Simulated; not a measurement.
# In2GaAs3: how settings move the results

This session on In2GaAs3 sets out to see how the occupation rule and width moves the results.

Program: an electronic-structure code. Level of theory: DFT PBEsol, scalar-relativistic, plane waves, PAW. These are calculated values, not measurements.

1 further run of the same task is left out (set aside as unsound or not needed). Runs told in other sessions of the task aren't counted.

## (1) The system as given

Symmetry: I-4m2, No. 119, tetragonal system. Conventional cell: a = 4.280 Å, b = 4.280 Å, c = 18.120 Å, α = 90.00°, β = 90.00°, γ = 90.00°. In (site symmetry 2mm) is surrounded by 4 As at 2.66 to 2.67 Å. Ga (site symmetry -4m2) is surrounded by 4 As at 2.54 Å. As (site symmetry -4m2) has 4 In at 2.66 Å in its first shell of neighbours. As (site symmetry 2mm) has 2 Ga at 2.54 Å and 2 In at 2.67 Å in its first shell of neighbours.

Coordinates:

```xyz
6
Lattice="-2.1402 2.1402 9.0601 2.1402 -2.1402 9.0601 2.1402 2.1402 -9.0601" Properties=species:S:1:pos:R:3 pbc="T T T"
In    0.0000    0.0000    6.1021
In    0.0000    0.0000   12.0181
Ga    0.0000    0.0000    0.0000
As    2.1402    0.0000    4.5300
As    0.0000    2.1402    1.3676
As    0.0000    2.1402    7.6924
```

The structure comes from the Materials Project (structure only); it is used as listed.

## (2) The base run, which the others are set against

input.yaml

```yaml
crystal:
  lattice:
    - [-2.140184, 2.140184, 9.060064]
    - [2.140184, -2.140184, 9.060064]
    - [2.140184, 2.140184, -9.060064]
  atoms:
    - { symbol: In, position: [0.336756, 0.336756, 0.0] }
    - { symbol: In, position: [0.663244, 0.663244, 0.0] }
    - { symbol: Ga, position: [0.0, 0.0, 0.0] }
    - { symbol: As, position: [0.25, 0.75, 0.5] }
    - { symbol: As, position: [0.575475, 0.075475, 0.5] }
    - { symbol: As, position: [0.924525, 0.424525, 0.5] }
basis:
  ecutwfc: 420
kpoints:
  mp_grid: { grid: [12, 12, 12] }
hamiltonian:
  xc: pbesol
scf:
  occupations: { method: gaussian, width: 0.1 }
output:
  forces: true
  stress: true
  eigenvalues: true
  populations: true
  write_density: true
  write_potential: true
  elf: true
  volumetric_format: npy
```

Its results, from an earlier run: -4872.3892 eV/atom at zero smearing, pressure -2.69 GPa, largest force 0.044 eV/Å, no gap on the mesh, in 8 SCF cycles and 3.6 min.

## (3) Occupation rule and width set to Gaussian 0.05 eV

Edit input.yaml of step 2 so:

```diff
@@ -19,3 +19,3 @@
 scf:
-  occupations: { method: gaussian, width: 0.1 }
+  occupations: { method: gaussian, width: 0.05 }
 output:
@@ -24,6 +24 @@
   eigenvalues: true
-  populations: true
-  write_density: true
-  write_potential: true
-  elf: true
-  volumetric_format: npy
```

Command:

```bash
$ dft run input.yaml --threads 1 --pin off --max-ram 2560MiB --backend cpu --events-out ev --progress --plain --runs-dir out
```

Output, shortened:

```text
Warning: RAYON_NUM_THREADS=1 ignored (pool sized by the plan → 1); use --threads N
[...]
Pseudopotentials: kind: paw
Pseudopotential: In, paw, valence charge 13, recommended cutoff 420 eV (normal), In.paw
Pseudopotential: Ga, paw, valence charge 13, recommended cutoff 420 eV (normal), Ga.paw
Pseudopotential: As, paw, valence charge 15, recommended cutoff 420 eV (normal), As.paw
Functional definition: PBEsol
[...]
Crystal: 6 atoms, lattice volume = 165.994 Å³
Basis set: ecut = 420 eV, 3223 PW (Γ), FFT grids on a1+a3, a2+a3, a3, exchange–correlation on 60×60×128 points (8 copies of the dense FFT grid, shifted against one another)
Bands: 51, of which v1, the nominal top of the filled ones, is band 42 counted from 1 (41 counted from 0)
Symmetry: 8 space group operations
Space group: I-4m2 (ITA 119), of the structure as read, at distance tolerance 5.5e-5 Å
k-points: 163 of 1728 (time reversal used)
[...]
SCF iter   1: F=—  HF=-29234.354005 eV  |F-HF|=—  |Δ(HF+E_count)|=         —  Δρ=4.04e-3  dr2=4.83e-2  ethr=1.77e-3  ⟨swp⟩=6.6  Hψ=31024  notcnv=0  defer=17
[...]
SCF iter   8: F=-29234.335184 eV  HF=-29234.335184 eV  |F-HF|=7.11e-8  |Δ(HF+E_count)|=   2.62e-7  Δρ=6.30e-6  dr2=5.22e-8  ethr=1.19e-10  ⟨swp⟩=6.6  Hψ=35003  notcnv=0
[...]
SCF converged after 8 iterations
Free energy (F): -29234.335184 eV
[...]
E sigma→0 (E₀):  -29234.335147 eV
Entropy (-TS):   -0.000073 eV (-0.012 meV/atom)
Fermi energy:    7.033908 eV
[...]
--- Forces (eV/Å), atoms counted from 1 ---
  atom   1  In    -0.00000000     0.00000000     0.04428049
  atom   2  In    -0.00000000    -0.00000000    -0.04428049
  atom   3  Ga    -0.00000000     0.00000000     0.00000000
  atom   4  As     0.00000000     0.00000000    -0.00000000
  atom   5  As     0.00000000    -0.00000000    -0.00541813
  atom   6  As     0.00000000     0.00000000     0.00541813
[...]
--- Stress (GPa, compression-positive) ---
       -2.798011       0.000000      -0.000000
        0.000000      -2.798011       0.000000
       -0.000000       0.000000      -2.478491
  P = ⅓ Tr σ = -2.6915 GPa (-26.915 kbar)
--- Band table (eV; the first three rows and the last of 163) ---
[...]
```

Wall time 2.5 min (1 thread of Arm Neoverse V1, shared host); peak memory 1.1 GiB.

This run gives -4872.3892 eV/atom at zero smearing, pressure -2.69 GPa, largest force 0.044 eV/Å and no gap on the mesh.

## (4) Occupation rule and width: Gaussian 0.2 eV

Edit input.yaml of step 3 so:

```diff
@@ -19,3 +19,3 @@
 scf:
-  occupations: { method: gaussian, width: 0.05 }
+  occupations: { method: gaussian, width: 0.2 }
 output:
```

Command:

```bash
$ dft run input.yaml --threads 1 --pin off --max-ram 2560MiB --backend cpu --events-out ev --progress --plain --runs-dir out
```

Output, shortened:

```text
Warning: RAYON_NUM_THREADS=1 ignored (pool sized by the plan → 1); use --threads N
[...]
Pseudopotentials: kind: paw
Pseudopotential: In, paw, valence charge 13, recommended cutoff 420 eV (normal), In.paw
Pseudopotential: Ga, paw, valence charge 13, recommended cutoff 420 eV (normal), Ga.paw
Pseudopotential: As, paw, valence charge 15, recommended cutoff 420 eV (normal), As.paw
Functional definition: PBEsol
[...]
Crystal: 6 atoms, lattice volume = 165.994 Å³
Basis set: ecut = 420 eV, 3223 PW (Γ), FFT grids on a1+a3, a2+a3, a3, exchange–correlation on 60×60×128 points (8 copies of the dense FFT grid, shifted against one another)
Bands: 51, of which v1, the nominal top of the filled ones, is band 42 counted from 1 (41 counted from 0)
Symmetry: 8 space group operations
Space group: I-4m2 (ITA 119), of the structure as read, at distance tolerance 5.5e-5 Å
k-points: 163 of 1728 (time reversal used)
[...]
SCF iter   8: F=-29234.335641 eV  HF=-29234.335641 eV  |F-HF|=7.76e-8  |Δ(HF+E_count)|=   2.61e-7  Δρ=6.40e-6  dr2=5.39e-8  ethr=1.19e-10  ⟨swp⟩=6.7  Hψ=34962  notcnv=0
[...]
SCF converged after 8 iterations
Free energy (F): -29234.335641 eV
[...]
E sigma→0 (E₀):  -29234.335154 eV
Entropy (-TS):   -0.000975 eV (-0.162 meV/atom)
Fermi energy:    7.186876 eV
[...]
--- Forces (eV/Å), atoms counted from 1 ---
  atom   1  In    -0.00000000    -0.00000000     0.04420541
  atom   2  In    -0.00000000     0.00000000    -0.04420541
  atom   3  Ga    -0.00000000     0.00000000     0.00000000
  atom   4  As     0.00000000     0.00000000     0.00000000
  atom   5  As     0.00000000    -0.00000000    -0.00596600
  atom   6  As     0.00000000     0.00000000     0.00596600
[...]
--- Stress (GPa, compression-positive) ---
       -2.797199       0.000000      -0.000000
        0.000000      -2.797199      -0.000000
       -0.000000      -0.000000      -2.473116
  P = ⅓ Tr σ = -2.6892 GPa (-26.892 kbar)
--- Band table (eV; the first three rows and the last of 163) ---
[...]
```

Run time: 2.4 min. Hardware: 1 thread of Arm Neoverse V1, shared host; peak memory 1.1 GiB.

Result: -4872.3892 eV/atom at zero smearing, pressure -2.69 GPa, largest force 0.044 eV/Å and no gap on the mesh.

## (5) Occupation rule and width set to Gaussian 0.3 eV

Edit input.yaml of step 4 so:

```diff
@@ -19,3 +19,3 @@
 scf:
-  occupations: { method: gaussian, width: 0.2 }
+  occupations: { method: gaussian, width: 0.3 }
 output:
```

Command:

```bash
$ dft run input.yaml --threads 1 --pin off --max-ram 2560MiB --backend cpu --events-out ev --progress --plain --runs-dir out
```

Output, shortened:

```text
Warning: RAYON_NUM_THREADS=1 ignored (pool sized by the plan → 1); use --threads N
[...]
Pseudopotentials: kind: paw
Pseudopotential: In, paw, valence charge 13, recommended cutoff 420 eV (normal), In.paw
Pseudopotential: Ga, paw, valence charge 13, recommended cutoff 420 eV (normal), Ga.paw
Pseudopotential: As, paw, valence charge 15, recommended cutoff 420 eV (normal), As.paw
Functional definition: PBEsol
[...]
Crystal: 6 atoms, lattice volume = 165.994 Å³
Basis set: ecut = 420 eV, 3223 PW (Γ), FFT grids on a1+a3, a2+a3, a3, exchange–correlation on 60×60×128 points (8 copies of the dense FFT grid, shifted against one another)
Bands: 51, of which v1, the nominal top of the filled ones, is band 42 counted from 1 (41 counted from 0)
Symmetry: 8 space group operations
Space group: I-4m2 (ITA 119), of the structure as read, at distance tolerance 5.5e-5 Å
k-points: 163 of 1728 (time reversal used)
[...]
SCF iter   8: F=-29234.336458 eV  HF=-29234.336458 eV  |F-HF|=7.80e-8  |Δ(HF+E_count)|=   2.64e-7  Δρ=6.44e-6  dr2=5.45e-8  ethr=1.19e-10  ⟨swp⟩=6.7  Hψ=35020  notcnv=0
[...]
SCF converged after 8 iterations
Free energy (F): -29234.336458 eV
[...]
E sigma→0 (E₀):  -29234.334451 eV
Entropy (-TS):   -0.004014 eV (-0.669 meV/atom)
Fermi energy:    7.265521 eV
[...]
--- Forces (eV/Å), atoms counted from 1 ---
  atom   1  In    -0.00000000    -0.00000000     0.04422737
  atom   2  In    -0.00000000    -0.00000000    -0.04422737
  atom   3  Ga    -0.00000000     0.00000000     0.00000000
  atom   4  As     0.00000000     0.00000000     0.00000000
  atom   5  As     0.00000000    -0.00000000    -0.00641452
  atom   6  As     0.00000000     0.00000000     0.00641452
[...]
--- Stress (GPa, compression-positive) ---
       -2.790433       0.000000      -0.000000
        0.000000      -2.790433       0.000000
       -0.000000       0.000000      -2.465712
  P = ⅓ Tr σ = -2.6822 GPa (-26.822 kbar)
--- Band table (eV; the first three rows and the last of 163) ---
[...]
```

It took 2.4 min on 1 thread of Arm Neoverse V1, shared host; peak memory 1.1 GiB.

This run gives -4872.3891 eV/atom at zero smearing, pressure -2.68 GPa, largest force 0.044 eV/Å and no gap on the mesh.

## (6) Occupation rule and width: Fermi–Dirac 0.01 eV

Edit input.yaml of step 5 so:

```diff
@@ -19,3 +19,3 @@
 scf:
-  occupations: { method: gaussian, width: 0.3 }
+  occupations: { method: fermi_dirac, width: 0.01 }
 output:
```

Command:

```bash
$ dft run input.yaml --threads 1 --pin off --max-ram 2560MiB --backend cpu --events-out ev --progress --plain --runs-dir out
```

Output, shortened:

```text
Warning: RAYON_NUM_THREADS=1 ignored (pool sized by the plan → 1); use --threads N
[...]
Pseudopotentials: kind: paw
Pseudopotential: In, paw, valence charge 13, recommended cutoff 420 eV (normal), In.paw
Pseudopotential: Ga, paw, valence charge 13, recommended cutoff 420 eV (normal), Ga.paw
Pseudopotential: As, paw, valence charge 15, recommended cutoff 420 eV (normal), As.paw
Functional definition: PBEsol
[...]
Crystal: 6 atoms, lattice volume = 165.994 Å³
Basis set: ecut = 420 eV, 3223 PW (Γ), FFT grids on a1+a3, a2+a3, a3, exchange–correlation on 60×60×128 points (8 copies of the dense FFT grid, shifted against one another)
Bands: 51, of which v1, the nominal top of the filled ones, is band 42 counted from 1 (41 counted from 0)
Symmetry: 8 space group operations
Space group: I-4m2 (ITA 119), of the structure as read, at distance tolerance 5.5e-5 Å
k-points: 163 of 1728 (time reversal used)
[...]
SCF iter   8: F=-29234.335152 eV  HF=-29234.335152 eV  |F-HF|=5.86e-8  |Δ(HF+E_count)|=   2.74e-7  Δρ=6.44e-6  dr2=5.46e-8  ethr=1.19e-10  ⟨swp⟩=6.6  Hψ=34963  notcnv=0
[...]
SCF converged after 8 iterations
Free energy (F): -29234.335152 eV
[...]
E sigma→0 (E₀):  -29234.335137 eV
Entropy (-TS):   -0.000031 eV (-0.005 meV/atom)
Fermi energy:    7.011665 eV
[...]
--- Forces (eV/Å), atoms counted from 1 ---
  atom   1  In    -0.00000000    -0.00000000     0.04428041
  atom   2  In    -0.00000000    -0.00000000    -0.04428041
  atom   3  Ga    -0.00000000     0.00000000     0.00000000
  atom   4  As     0.00000000     0.00000000    -0.00000000
  atom   5  As     0.00000000    -0.00000000    -0.00541940
  atom   6  As     0.00000000     0.00000000     0.00541940
[...]
--- Stress (GPa, compression-positive) ---
       -2.798022       0.000000      -0.000000
        0.000000      -2.798022       0.000000
       -0.000000      -0.000000      -2.478529
  P = ⅓ Tr σ = -2.6915 GPa (-26.915 kbar)
--- Band table (eV; the first three rows and the last of 163) ---
[...]
```

Run time: 2.5 min. Hardware: 1 thread of Arm Neoverse V1, shared host; peak memory 1.1 GiB.

Read-out: -4872.3892 eV/atom at zero smearing, pressure -2.69 GPa, largest force 0.044 eV/Å and no gap on the mesh.

## (7) Occupation rule and width set to Fermi–Dirac 0.05 eV

Edit input.yaml of step 6 so:

```diff
@@ -19,3 +19,3 @@
 scf:
-  occupations: { method: fermi_dirac, width: 0.01 }
+  occupations: { method: fermi_dirac, width: 0.05 }
 output:
```

Command:

```bash
$ dft run input.yaml --threads 1 --pin off --max-ram 2560MiB --backend cpu --events-out ev --progress --plain --runs-dir out
```

Output, shortened:

```text
Warning: RAYON_NUM_THREADS=1 ignored (pool sized by the plan → 1); use --threads N
[...]
Pseudopotentials: kind: paw
Pseudopotential: In, paw, valence charge 13, recommended cutoff 420 eV (normal), In.paw
Pseudopotential: Ga, paw, valence charge 13, recommended cutoff 420 eV (normal), Ga.paw
Pseudopotential: As, paw, valence charge 15, recommended cutoff 420 eV (normal), As.paw
Functional definition: PBEsol
[...]
Crystal: 6 atoms, lattice volume = 165.994 Å³
Basis set: ecut = 420 eV, 3223 PW (Γ), FFT grids on a1+a3, a2+a3, a3, exchange–correlation on 60×60×128 points (8 copies of the dense FFT grid, shifted against one another)
Bands: 51, of which v1, the nominal top of the filled ones, is band 42 counted from 1 (41 counted from 0)
Symmetry: 8 space group operations
Space group: I-4m2 (ITA 119), of the structure as read, at distance tolerance 5.5e-5 Å
k-points: 163 of 1728 (time reversal used)
[...]
SCF iter   8: F=-29234.335390 eV  HF=-29234.335390 eV  |F-HF|=7.11e-8  |Δ(HF+E_count)|=   2.63e-7  Δρ=6.31e-6  dr2=5.23e-8  ethr=1.19e-10  ⟨swp⟩=6.6  Hψ=34916  notcnv=0
[...]
SCF converged after 8 iterations
Free energy (F): -29234.335390 eV
[...]
E sigma→0 (E₀):  -29234.335143 eV
Entropy (-TS):   -0.000494 eV (-0.082 meV/atom)
Fermi energy:    7.117762 eV
[...]
--- Forces (eV/Å), atoms counted from 1 ---
  atom   1  In    -0.00000000    -0.00000000     0.04424490
  atom   2  In    -0.00000000     0.00000000    -0.04424490
  atom   3  Ga    -0.00000000     0.00000000     0.00000000
  atom   4  As     0.00000000     0.00000000    -0.00000000
  atom   5  As     0.00000000    -0.00000000    -0.00566344
  atom   6  As     0.00000000     0.00000000     0.00566344
[...]
--- Stress (GPa, compression-positive) ---
       -2.797574       0.000000      -0.000000
        0.000000      -2.797574       0.000000
       -0.000000      -0.000000      -2.476127
  P = ⅓ Tr σ = -2.6904 GPa (-26.904 kbar)
--- Band table (eV; the first three rows and the last of 163) ---
[...]
```

It took 2.6 min on 1 thread of Arm Neoverse V1, shared host; peak memory 1.1 GiB.

This run gives -4872.3892 eV/atom at zero smearing, pressure -2.69 GPa, largest force 0.044 eV/Å and no gap on the mesh.

## (8) Summary: the occupation rule and width

Energies are per atom, extrapolated to zero smearing, and count from the base run (12×12×12 mesh through Γ, Gaussian smearing of 0.1 eV). Pressure is positive in compression.

```csv
"rule, width (eV)",ΔE (meV/atom),"ΔF, free energy (meV/atom)",pressure (GPa),largest change of a force component (eV/Å),SCF cycles,CPU time
Gaussian 0.1,0.00,0.00,-2.69,0.000,8,3.6 min
Gaussian 0.05,0.00,0.02,-2.69,0.000,8,2.5 min
Gaussian 0.2,0.00,-0.06,-2.69,0.000,8,2.4 min
Gaussian 0.3,0.12,-0.20,-2.68,0.001,8,2.4 min
Fermi–Dirac 0.01,0.00,0.02,-2.69,0.000,8,2.5 min
Fermi–Dirac 0.05,0.00,-0.02,-2.69,0.000,8,2.6 min
```

Times: CPU seconds on a shared machine, a rough guide.

## (9) What came out

| quantity | value |
| --- | --- |
| largest energy shift, occupation rule and width | 0.12 meV/atom at Gaussian 0.3 |

In words: Smearing shifts the free energy by as much as 0.20 meV/atom (Gaussian 0.3); extrapolating to zero width leaves 0.12 at most.
